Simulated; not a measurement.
# TiH₂ (singlet): trial inputs and their diagnosis at scale of all distances = 1.785

2 inputs are run for TiH₂ (singlet) as typed; the log has to tell whether the result can be used and what must change.

Computed with an electronic-structure code, Gaussian basis. Level: the settings change from run to run.

15 further runs of the same task are left out: 4 for a known fault of the program, 10 that didn't finish, 1 set aside as unsound or not needed.

## (1) The geometry

The geometry derives from a PBE0/def2-TZVP stationary point (not a proven minimum). All distances are scaled together.

3 atoms, charge 0, spin multiplicity 1.

Atoms are counted from 1 here; the program's logs count them from 0.

No contacts short enough for the rule that draws bonds.

Coordinates:

```tsv
atom	x (Å)	y (Å)	z (Å)
Ti1	0.0000	0.0000	0.0000
H2	0.0000	0.0000	-3.2976
H3	0.0000	0.0000	3.2976
```

## (2) Attempt 1

in.yaml

```yaml
crystal:
  periodic: [false, false, false]
  atoms:
    - {symbol: Ti, position_ang: [0.000000, 0.000000, 0.000000]}
    - {symbol: H, position_ang: [0.000000, 0.000000, -3.297609]}
    - {symbol: H, position_ang: [0.000000, 0.000000, 3.297609]}
basis:
  gaussian: {orbitals: 6-31G, point_charges: [{charge: 0.50, position_ang: [3.254, 0.542, 0.854]}]}
correlation: {active_space: {ras: {orbitals: [3, 0, 21], electrons: 6, max_holes: 2, max_particles: 2}, fixed_orbitals: true}}
scf: {lower_state_search: full}
nroots: 3
```

The run is started by

```bash
$ dft run in.yaml --threads 1 --pin off --events-out ev --progress --plain --max-ram 2393MiB
```

Standard output:

```text
Error: YAML parse error: error: line 11 column 1: unknown field `nroots`, expected one of crystal, accuracy, basis, kpoints, hamiltonian, magnetization, projection, total_charge, correlation, batch, efield, external_charges, scf, relax, neb, saddle, md, ramp, phonons, dielectric, real_time, elastic, magnetic_configurations, gw, evaluate, workflow, output, checkpoint, execution
  --> <input>:11:1
   |
 9 | correlation: {active_space: {ras: {orbitals: [3, 0, 21], electron…
10 | scf: {lower_state_search: full}
11 | nroots: 3
   | ^ unknown field `nroots`, expected one of crystal, accuracy, basis, kpoints, hamiltonian, magnetization, projection, total_charge, correlation, batch, efield, external_charges, scf, relax, neb, saddle, md, ramp, phonons, dielectric, real_time, elastic, magnetic_configurations, gw, evaluate, workflow, output, checkpoint, execution
```

It took 0.03 s on 1 thread of Arm Neoverse V1, shared host.

Diagnosis: The run was refused. The input holds a key that the program doesn't read here. Fix: remove it or spell it as the reference does.

## (3) Attempt 2

in.yaml

```yaml
crystal:
  periodic: [false, false, false]
  atoms:
    - {symbol: Ti, position_ang: [0.000000, 0.000000, 0.000000]}
    - {symbol: H, position_ang: [0.000000, 0.000000, -3.297609]}
    - {symbol: H, position_ang: [0.000000, 0.000000, 3.297609]}
basis:
  gaussian: {orbitals: def2-mTZVP}
magnetization: {spin_polarized: false, initial_magnetization: 6}
correlation: {method: ccsd, electrons: outside_noble_gas, diis_vectors: 1}
output: {forces: true}
```

The command is unchanged.

Standard output, cut to the lines that bear on the results:

```text
Functional definition: HF
  name "HF"
  cite "Fock, Z. Phys. 61, 126 (1930) doi:10.1007/BF01340294"
  parent pbe
[...]
413 factors; integrals over basis functions are off by at most 1.8e-4 eV
[...]
mean field -23112.20008441 eV, -849.3576870902 hartree, gradient 2.5e-6 eV, S^2 12.000000; 37 other end points of the search recorded, 0 dependent functions left out
[...]
determinant -23112.20008441 eV, -849.3576870902 hartree, with singles and doubles -23112.78230129 eV, -849.3790831659 hartree
determinant -23112.16095979 eV, -849.3562492870 hartree, with singles and doubles -23112.73936521 eV, -849.3775052940 hartree
determinant -23111.90782215 eV, -849.3469466503 hartree, with singles and doubles -23112.66678315 eV, -849.3748379525 hartree
determinant -23111.88350294 eV, -849.3460529359 hartree, with singles and doubles -23112.65058733 eV, -849.3742427672 hartree
[...]
determinant -23111.88350294 eV, -849.3460529359 hartree, with singles and doubles -23112.65928268 eV, -849.3745623154 hartree
9 core orbitals not correlated: weight in the atoms' cores, before any rotation towards them, 1.000 or more for the frozen orbitals, at most 0.000 for the correlated occupied ones
reference -23112.20008441 eV, -849.3576870902 hartree; 6, 0 occupied and 24, 30 virtual orbitals, 413 factors
second order -0.45251580 eV of doubles, -0.00000000 eV of singles
cycle   1  -0.59737179 eV  change    2.8e-7 eV  update   2.8e-6
[...]
cycle 126  -0.59737151 eV  change  -1.5e-11 eV  update   1.9e-8
[...]
Total energy: -23112.79745592 eV, -849.3796400883 hartree
Atom 0 at     0.000000     0.000000     0.000000 Å, force     0.000000    -0.000000    -0.000000 eV/Å
Atom 1 at     0.000000     0.000000    -3.297609 Å, force    -0.000000     0.000000    -0.159323 eV/Å
Atom 2 at     0.000000     0.000000     3.297609 Å, force     0.000000    -0.000000     0.159323 eV/Å
Dipole moment:    -0.000000     0.000000    -0.000000 e Å
```

It took 12 s on 1 thread of Arm Neoverse V1, shared host.

**Diagnosis.** The run converged, which proves nothing about the input. Far too many unpaired electrons are asked for. Its energy belongs to the state of multiplicity 7, not to the singlet that was meant. Cure: set initial_magnetization to that of the wanted state.

## (4) How the runs ended

```tsv
attempt	level	ended	cause	time
1	CISD/6-31G	refused	the input holds a key that the program doesn't read here	0.03 s
2	CCSD on ROHF/def2-mTZVP	converged	far too many unpaired electrons are asked for	12 s
```

1 refused, 1 converged. The input that converges on a wrong geometry or spin is the dangerous one: no error points at it, so geometry and ⟨S²⟩ have to be checked.
